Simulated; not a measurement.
**TiSi2: response to strain**

TiSi2 is deformed so: equal xx and yy strain of +2 %. What stress and forces result, by LAPW, PAW and all-electron datasets made for the crystal?

Method: DFT PBE, scalar-relativistic.

## (1) The starting structure

Symmetry: Fddd, No. 70, orthorhombic system. The conventional cell has a = 4.773 Å, b = 8.236 Å, c = 8.523 Å, α = 90.00°, β = 90.00°, γ = 90.00°. Ti (site symmetry 222) has 10 Si at 2.54 to 2.75 Å as nearest neighbours. Around Si (site symmetry 2) lie 5 Ti at 2.54 to 2.75 Å and 5 Si at 2.54 to 2.75 Å.

Structure file:

```cif
data_structure
_symmetry_space_group_name_H-M 'P 1'
_symmetry_Int_Tables_number 1
_cell_length_a 5.9261
_cell_length_b 4.8842
_cell_length_c 4.7595
_cell_angle_alpha 75.818
_cell_angle_beta 53.042
_cell_angle_gamma 51.140
_cell_volume 83.76
loop_
_atom_site_label
_atom_site_type_symbol
_atom_site_fract_x
_atom_site_fract_y
_atom_site_fract_z
_atom_site_occupancy
Ti1 Ti 0.75000 0.75000 0.75000 1
Ti2 Ti 0.50000 0.50000 0.50000 1
Si1 Si 0.08300 0.41700 0.08300 1
Si2 Si 0.41700 0.08300 0.41700 1
Si3 Si 0.16700 0.83300 0.16700 1
Si4 Si 0.83300 0.16700 0.83300 1
```

Atoms are numbered in the order of the input: Ti1, Ti2, Si3, Si4, Si5, Si6.

## (2) The deformed structure

Space group Fddd before, Fddd after.

## (3) Full-potential LAPW

Input file input.yaml:

```yaml
crystal:
  lattice:
    - [0.0, 4.20036, 4.2615]
    - [2.43423, 0.0, 4.2615]
    - [2.43423, 4.20036, 0.0]
  atoms:
    - { symbol: Ti, position: [0.75, 0.75, 0.75] }
    - { symbol: Ti, position: [0.5, 0.5, 0.5] }
    - { symbol: Si, position: [0.083, 0.417, 0.083] }
    - { symbol: Si, position: [0.417, 0.083, 0.417] }
    - { symbol: Si, position: [0.167, 0.833, 0.167] }
    - { symbol: Si, position: [0.833, 0.167, 0.833] }
kpoints:
  mp_grid: { grid: [8, 8, 8] }
  band_path:
    path:
      - [0.0, 0.0, 0.0]
      - [0.5, 0.0, 0.5]
      - [1.0, 0.5, 0.5]
      - [0.5, 0.5, 0.0]
      - [0.0, 0.0, 0.0]
      - [0.0, 0.4155348974, 0.4155348974]
      - [1.0, 0.5844651026, 0.5844651026]
      - [1.0, 0.5, 0.5]
      - [0.5, 0.0, 0.5]
    npoints: 5
scf:
  occupations: { method: fermi_dirac, width: 0.08 }
hamiltonian:
  xc: pbe
  pseudopotentials: { kind: all_electron, lapw: { basis_error: 0.0005 } }
output:
  forces: true
  stress: true
  eigenvalues: true
```

The run is started by

```
$ dft run input.yaml --threads 2 --pin off --max-ram 6144MiB --backend cpu --events-out ev --progress --plain --runs-dir out
```

Output (excerpt; [...] marks lines left out):

```text
LAPW: plane waves up to 8.219 Å⁻¹, error target 5.0e-4 eV per atom; small_component_spin mean_spin; Si in spheres of 1.154 Å, 12 of its electrons in bands, Dirac shells []; Ti in spheres of 1.397 Å, 12 of its electrons in bands, Dirac shells []
[...]
Pseudopotentials: kind: all_electron
Pseudopotential: Ti, LAPW, valence charge 12, Koelling and Harmon's equation, gaussian nucleus
Pseudopotential: Si, LAPW, valence charge 12, Koelling and Harmon's equation, gaussian nucleus
Functional definition: PBE
[...]
Crystal: 6 atoms, lattice volume = 87.145 Å³
Basis set: ecut = 257.34344429714616 eV, 807 PW (Γ), FFT grids on a1−a2, a2, a3, exchange–correlation at level 2
Bands: 44, of which v1, the nominal top of the filled ones, is band 36 counted from 1 (35 counted from 0)
Symmetry: 8 space group operations
Space group: Fddd (ITA 70), of the structure as read, at distance tolerance 4.4e-5 Å
k-points: 95 of 512
[...]
SCF iter   1: F=—  HF=-78039.517579 eV  |F-HF|=—  |Δ(HF+E_count)|=         —  Δρ=2.68e-2  dr2=7.33e-1  ethr=1.02e-3  ⟨swp⟩=2.1  Hψ=28524  notcnv=0
[...]
the basis was enlarged: its passes take 1003.6 KiB over the memory plan, 2 of 2 planned eigensolver slots
[...]
SCF iter   9: F=-78039.072050 eV  HF=-78039.072050 eV  |F-HF|=8.91e-9  |Δ(HF+E_count)|=   4.46e-8  Δρ=2.23e-6  dr2=5.08e-9  ethr=1.78e-10  ⟨swp⟩=2.5  Hψ=11838  notcnv=0
[...]
NSCF: frozen V_eff on 41 k-points
SCF converged after 9 iterations
Free energy (F): -78039.072050 eV
[...]
E sigma→0 (E₀):  -78039.050003 eV
Entropy (-TS):   -0.044094 eV (-7.349 meV/atom)
Fermi energy:    13.385909 eV
[...]
--- Forces (eV/Å), atoms counted from 1 ---
  atom   1  Ti     0.00000000     0.00000000     0.00000000
  atom   2  Ti     0.00000000     0.00000000     0.00000000
  atom   3  Si     0.00000000     0.16140768     0.00000000
  atom   4  Si     0.00000000    -0.16140768     0.00000000
  atom   5  Si     0.00000000    -0.16140768     0.00000000
  atom   6  Si     0.00000000     0.16140768    -0.00000000
[...]
--- Stress (GPa, compression-positive) ---
       -3.623548       0.000000       0.000000
        0.000000      -4.546444       0.000000
        0.000000       0.000000       0.130429
  P = ⅓ Tr σ = -2.6799 GPa (-26.799 kbar)
--- Band table (eV; the first three rows and the last of 95) ---
[...]
```

Wall time 51 s (2 threads of Arm Neoverse V2, shared host); peak memory 0.89 GiB.

Read from it: pressure -2.68 GPa; no gap; largest force 0.161 eV/Å.

## (4) PAW on the default files

Input file input.yaml:

```yaml
crystal:
  lattice:
    - [0.0, 4.20036, 4.2615]
    - [2.43423, 0.0, 4.2615]
    - [2.43423, 4.20036, 0.0]
  atoms:
    - { symbol: Ti, position: [0.75, 0.75, 0.75] }
    - { symbol: Ti, position: [0.5, 0.5, 0.5] }
    - { symbol: Si, position: [0.083, 0.417, 0.083] }
    - { symbol: Si, position: [0.417, 0.083, 0.417] }
    - { symbol: Si, position: [0.167, 0.833, 0.167] }
    - { symbol: Si, position: [0.833, 0.167, 0.833] }
kpoints:
  mp_grid: { grid: [8, 8, 8] }
scf:
  occupations: { method: fermi_dirac, width: 0.08 }
hamiltonian:
  xc: pbe
  pseudopotentials: { kind: paw }
output:
  forces: true
  stress: true
  eigenvalues: true
  efg: { contact_densities: true }
  write_density: true
  write_potential: true
  elf: true
  volumetric_format: npy
```

The run is started by

```
$ dft run input.yaml --threads 2 --pin off --max-ram 6144MiB --backend cpu --events-out ev --progress --plain --runs-dir out
```

Output:

```text
Engine: dft
Pseudopotentials: kind: paw
Pseudopotential: Ti, paw, valence charge 12, recommended cutoff 420 eV (normal)
Pseudopotential: Si, paw, valence charge 4, recommended cutoff 420 eV (normal)
Functional definition: PBE
  parameter kappa = 0.804
  parameter beta = 0.06672455060314922
  exchange = pbe_x(kappa = kappa, mu = beta*pi^2/3)
  correlation = pbe_c(beta = beta)
Crystal: 6 atoms, lattice volume = 87.145 Å³
Basis set: ecut = 420 eV, 1705 PW (Γ), exchange–correlation on 80×72×72 points (8 copies of the dense FFT grid, shifted against one another)
Bands: 26, of which v1, the nominal top of the filled ones, is band 20 counted from 1 (19 counted from 0)
Symmetry: 8 space group operations
Space group: Fddd (ITA 70), of the structure as read, at distance tolerance 4.4e-5 Å
k-points: 95 of 512
Non-local potential: Ti, projectors of the file, l = 0: 3, l = 1: 2, l = 2: 3, l = 3: 1
Non-local potential: Si, projectors of the file, l = 0: 2, l = 1: 2, l = 2: 2
PAW form: soft (Blöchl's): semilocal exchange-correlation on the pseudo side does not see the compensation charge
PAW one-centre angular grid: Ti, 590 points (default); XC on 64 Gauss nodes
PAW one-centre angular grid: Si, 110 points (default); XC on 64 Gauss nodes
Initial density: superposition of atomic densities (neutral atoms: chi_scale 0, normalization atom), corrected by the library's trained network
Initial wavefunctions: pseudopotential atomic-orbital guess
Functional: x = pbe(κ = 0.804, μ = 0.2195149727645171), c = pbe(β = 0.06672455060314922)
SCF iter   1: F=—  HF=-7545.910540 eV  |F-HF|=—  |Δ(HF+E_count)|=         —  Δρ=3.88e-3  dr2=1.67e-2  ethr=1.77e-3  ⟨swp⟩=6.1  Hψ=12241  notcnv=0  defer=4
preconditioner: auto → Kerker (q_TF=auto, 2.396 Å⁻¹)  [metal: Δε(μ)=0.029 eV  Ē_g=6.212 eV  σ=0.080 eV  W_gap=0.09  n_scr=16 (ndim 8)  ℏωp=19.5 eV  f_vac=0.000  D(μ)=2.12/eV (n_scr^D=12)]
SCF iter   2: F=—  HF=-7545.908983 eV  |F-HF|=—  |Δ(HF+E_count)|=   1.56e-3  Δρ=1.86e-3  dr2=3.26e-3  ethr=4.18e-5  ⟨swp⟩=1.3  Hψ=3269  notcnv=0
SCF iter   3: F=—  HF=-7545.908879 eV  |F-HF|=—  |Δ(HF+E_count)|=   1.05e-4  Δρ=5.53e-4  dr2=3.21e-4  ethr=8.16e-6  ⟨swp⟩=2.6  Hψ=3616  notcnv=0
SCF iter   4: F=—  HF=-7545.908838 eV  |F-HF|=—  |Δ(HF+E_count)|=   4.05e-5  Δρ=9.17e-5  dr2=7.29e-6  ethr=8.04e-7  ⟨swp⟩=2.1  Hψ=3400  notcnv=0
SCF iter   5: F=—  HF=-7545.908831 eV  |F-HF|=—  |Δ(HF+E_count)|=   6.76e-6  Δρ=1.80e-5  dr2=1.72e-7  ethr=1.82e-8  ⟨swp⟩=2.0  Hψ=3510  notcnv=0
SCF iter   6: F=-7545.908831 eV  HF=-7545.908831 eV  |F-HF|=6.27e-9  |Δ(HF+E_count)|=   5.10e-8  Δρ=2.96e-6  dr2=8.90e-9  ethr=2.50e-10  ⟨swp⟩=8.6  Hψ=14981  notcnv=0
SCF 1 converged in 6 iterations: F = -7545.908831 eV  dr2 = 8.90e-9
SCF converged after 6 iterations
Free energy (F): -7545.908831 eV
Harris-Foulkes:  -7545.908831 eV  (|F-HF|=6.27e-9)
Internal energy: -7545.864728 eV  (E = F + TS)
E sigma→0 (E₀):  -7545.886780 eV
Entropy (-TS):   -0.044103 eV (-7.350 meV/atom)
Fermi energy:    12.086140 eV
--- Per-component energies (eV) ---
  E_band       = -235.383192
  E_kinetic    = 714.777649
  E_local      = -2074.326464  (includes V_loc(G=0)·N_el)
  E_nonlocal   = 116.599031
  E_hartree    = 899.052847
  E_xc         = -421.667079
  E_vxc        = -439.076467  (∫ρ·V_xc dr)
  E_paw        = -4145.707150  (= ΣΔE_a)
  E_vpaw       = -351.458412  (= ΣTr[D̂ρ^β])
  E_aug_tail   = 0.000271  (compensation charges beyond the density's cutoff)
  E_ewald      = -2634.593832
  E_smearing   = -0.044103  (= −TS)
  E_closure    = 0.000000  (closes the sum)
  Σ components = -7545.908831   (vs F -7545.908831, Δ=0.00e0)
--- Forces (eV/Å), atoms counted from 1 ---
  atom   1  Ti     0.00000000     0.00000000     0.00000000
  atom   2  Ti    -0.00000000     0.00000000     0.00000000
  atom   3  Si     0.00000000     0.16163440     0.00000000
  atom   4  Si     0.00000000    -0.16163440     0.00000000
  atom   5  Si     0.00000000    -0.16163440     0.00000000
  atom   6  Si     0.00000000     0.16163440     0.00000000
  max |Σ_I F_I| component: 2.78e-17 eV/Å
--- Stress (GPa, compression-positive) ---
       -3.626674       0.000000       0.000000
        0.000000      -4.535240       0.000000
        0.000000       0.000000       0.131814
  P = ⅓ Tr σ = -2.6767 GPa (-26.767 kbar)
--- PAW observables at the nuclei: V_zz in 10²¹ V/m², potentials from the cell's mean, atoms counted from 1 ---
  atom   1  Ti V_zz =    -1.846808   η = 0.8405   by run symmetry: allowed
            electrostatic potential = -2531.079530 V   contact ρ = 56781.930414 e/Å³
  atom   2  Ti V_zz =    -1.846808   η = 0.8405   by run symmetry: allowed
            electrostatic potential = -2531.079530 V   contact ρ = 56781.930414 e/Å³
  atom   3  Si V_zz =    -3.743470   η = 0.2098   by run symmetry: allowed
            electrostatic potential = -1363.946010 V   contact ρ = 12813.252790 e/Å³
  atom   4  Si V_zz =    -3.743470   η = 0.2098   by run symmetry: allowed
            electrostatic potential = -1363.946010 V   contact ρ = 12813.252790 e/Å³
  atom   5  Si V_zz =    -3.743470   η = 0.2098   by run symmetry: allowed
            electrostatic potential = -1363.946010 V   contact ρ = 12813.252790 e/Å³
  atom   6  Si V_zz =    -3.743470   η = 0.2098   by run symmetry: allowed
            electrostatic potential = -1363.946010 V   contact ρ = 12813.252790 e/Å³
--- Band table (eV; the first three rows and the last of 95) ---
  k-point 0: bands = ["-44.2547", "-44.2301", "-20.6233", "-20.6095", "-20.5515", "-20.5374", "-20.5208", "-20.5004", "-0.2401", "5.4585", "6.2213", "6.9400", "7.4549", "8.1903", "8.3873", "9.6358", "9.9891", "10.0583", "10.3164", "10.5520", "11.2071", "14.0558", "15.0468", "15.2016", "15.2661", "15.4662"]
  k-point 1: bands = ["-44.2539", "-44.2308", "-20.6229", "-20.6092", "-20.5543", "-20.5371", "-20.5201", "-20.5011", "-0.0812", "5.2446", "5.7259", "6.6688", "7.6715", "8.3327", "8.6651", "9.4934", "9.8494", "10.0652", "10.6340", "10.9166", "11.1815", "13.8998", "14.9007", "14.9982", "15.2055", "15.3513"]
  k-point 2: bands = ["-44.2520", "-44.2327", "-20.6236", "-20.6062", "-20.5625", "-20.5355", "-20.5193", "-20.5020", "0.3813", "4.6713", "4.8416", "6.5013", "7.4800", "8.2053", "9.1200", "9.3716", "10.2990", "10.6794", "10.8961", "11.0601", "11.7587", "13.4736", "14.6089", "14.7033", "14.8606", "14.9221"]
  k-point 94: bands = ["-44.2423", "-44.2423", "-20.5994", "-20.5994", "-20.5593", "-20.5593", "-20.5178", "-20.5178", "1.6881", "1.6881", "7.0147", "7.0147", "7.2794", "7.2794", "9.2179", "9.2179", "10.4377", "10.4377", "11.0997", "11.0997", "13.0278", "13.0278", "15.1376", "15.1376", "15.3389", "15.3389"]
```

It took 8.5 s on 2 threads of Arm Neoverse V2, shared host; peak memory 0.52 GiB.

Result: pressure -2.68 GPa; no gap; largest force 0.162 eV/Å; Vzz Ti1 -1.85 (η = 0.84), Si3 -3.74 (η = 0.21) (10²¹ V/m²).

The fields are shown in the conventional cell of this run's space group, carried over from its grid by interpolation.

Density in a lattice plane of the grid's cell (edges 8.40 and 8.52 Å, at 0.000 of the third edge), which holds Ti and Si.

Values in e/Å³, 12 rows by 12 columns:
```
 0.17  0.32  0.41  0.35  0.20  0.42  2.12  0.42  0.20  0.35  0.41  0.32
 0.15  0.23  0.29  0.22  0.20  0.25  0.26  0.25  0.20  0.22  0.29  0.23
 0.26  0.27  0.24  0.21  0.24  0.27  0.26  0.27  0.24  0.21  0.24  0.27
 0.26  0.25  0.20  0.22  0.29  0.23  0.15  0.23  0.29  0.22  0.20  0.25
 2.12  0.42  0.20  0.35  0.41  0.32  0.17  0.32  0.41  0.35  0.20  0.42
10.16  2.27  0.24  0.37  0.05  0.32  0.24  0.32  0.05  0.37  0.24  2.27
 2.12  0.42  0.20  0.35  0.41  0.32  0.17  0.32  0.41  0.35  0.20  0.42
 0.26  0.25  0.20  0.22  0.29  0.23  0.15  0.23  0.29  0.22  0.20  0.25
 0.26  0.27  0.24  0.21  0.24  0.27  0.26  0.27  0.24  0.21  0.24  0.27
 0.15  0.23  0.29  0.22  0.20  0.25  0.26  0.25  0.20  0.22  0.29  0.23
 0.17  0.32  0.41  0.35  0.20  0.42  2.12  0.42  0.20  0.35  0.41  0.32
 0.24  0.32  0.05  0.37  0.24  2.27 10.16  2.27  0.24  0.37  0.05  0.32
```
Columns run along the first of these edges and rows up along the second, over one cell in 12 and 12 even steps from the bottom left corner. Atoms in the plane (fractional): Ti at (0.00, 0.50), Ti at (0.50, 0.00), Si at (0.17, 0.00), Si at (0.67, 0.50), Si at (0.33, 0.50), Si at (0.83, 0.00).

ELF in the same plane.

Ten even steps from ' ' (0.00) to '@' (0.74):
```
==**##++==**@@@@++..==%%**%%==..++@@@@**==++##**
::==##@@@@@@@@##++--..::--::..--++##@@@@@@@@##==
..::++%%%%##++==++**++==--==++**++==++##%%%%++::
--==**##**--::--++%%%%%%##%%%%%%++--::--**##**==
**##%%##++::..::++##%%##**##%%##++::..::++##%%##
##%%%%%%++--::--**##**==--==**##**--::--++%%%%%%
--==++**++==++##%%%%++::..::++%%%%##++==++**++==
--::..--++##@@@@@@@@##==::==##@@@@@@@@##++--..::
**%%==..++@@@@**==++##**==**##++==**@@@@++..==%%
  ++**..++@@%%==%%--**##**##**--%%==%%@@++..**++
**%%==..++@@@@**==++##**==**##++==**@@@@++..==%%
--::..--++##@@@@@@@@##==::==##@@@@@@@@##++--..::
--==++**++==++##%%%%++::..::++%%%%##++==++**++==
##%%%%%%++--::--**##**==--==**##**--::--++%%%%%%
**##%%##++::..::++##%%##**##%%##++::..::++##%%##
--==**##**--::--++%%%%%%##%%%%%%++--::--**##**==
..::++%%%%##++==++**++==--==++**++==++##%%%%++::
::==##@@@@@@@@##++--..::--::..--++##@@@@@@@@##==
==**##++==**@@@@++..==%%**%%==..++@@@@**==++##**
**##**--%%==%%@@++..**++  ++**..++@@%%==%%--**##
```
Columns run along the first of these edges and rows up along the second, over one cell in 24 and 20 even steps from the bottom left corner. Atoms in the plane (fractional): Ti at (0.00, 0.50), Ti at (0.50, 0.00), Si at (0.17, 0.00), Si at (0.67, 0.50), Si at (0.33, 0.50), Si at (0.83, 0.00).

Both are smooth fields of the valence electrons: close to the nuclei they are not physical.

The highest ELF values outside the cores: 0.78 beside Si, off the lines to its neighbours, 1.0 Å from Si; 0.78 on the Si–Ti line, 1.0 Å from Si; 0.77 on the Si–Si line, 1.1 Å from Si.

(Part 1 of 2 ends here.)
